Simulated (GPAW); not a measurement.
**C in GPAW: the effect of target pressure**

C:

```
CELL_PARAMETERS angstrom
0.00000 1.78337 1.78337
1.78337 0.00000 1.78337
1.78337 1.78337 0.00000
ATOMIC_POSITIONS crystal
C 0.75000 0.75000 0.75000
C 0.50000 0.50000 0.50000
```

This isn't the form of C at room conditions, which is graphite.

Alike in all runs:

| Property | Result |
| --- | --- |
| Program | GPAW 26.7.0 |
| Task | relaxation of cell and atoms |
| Functional | PBEsol |
| Potentials or basis | PAW data sets generated in the run's folder for this functional |
| Cutoff | 800 eV |
| Basis | pw |
| k mesh | 13 × 13 × 13 |
| Occupations | fermi-dirac, width 0.05 eV |
| Spin | no spin polarisation |

Each run relaxes the cell or the atoms first.

| target pressure | target pressure | relaxed volume (Å³/atom) | gap on the mesh (eV) |
| --- | --- | --- | --- |
| 0 GPa | - | 5.61 | 4.04 |
| 2 GPa | 2 GPa | 5.58 | 4.05 |
| 5 GPa | 5 GPa | 5.54 | 4.06 |
| 10 GPa | 10 GPa | 5.49 | 4.08 |
| 20 GPa | 20 GPa | ? | ? |
| 30 GPa | 30 GPa | 5.28 | 4.17 |

**Question.** What does the run with target pressure 20 GPa give?

**Answer.** Relaxed volume 5.38 Å³/atom; gap on the mesh 4.13 eV.

Worked out: In Murnaghan's law V^(-B') rises as a straight line in P. The other rows fit best with B' = 4.8, V0 = 5.61 Å³/atom and B0 = 431 GPa, which gives 5.38 Å³/atom at 20 GPa, against the run's 5.38. A straight line through the other rows of the gap on the mesh, of slope 0.00433 eV per GPa, gives 4.13 eV, against the run's 4.13.

Caveats: the real-space grid changes only in steps as the cell moves; an odd mesh through Γ misses points on the zone boundary, where band edges often lie.

Timing: 6 timed runs behind this (PBEsol cell relaxation; inputs of 2 atoms) took 27 to 37 s of wall time each (median 28 s), on one thread of Arm Neoverse V2. The hosts were shared with other jobs, which can slow a run.
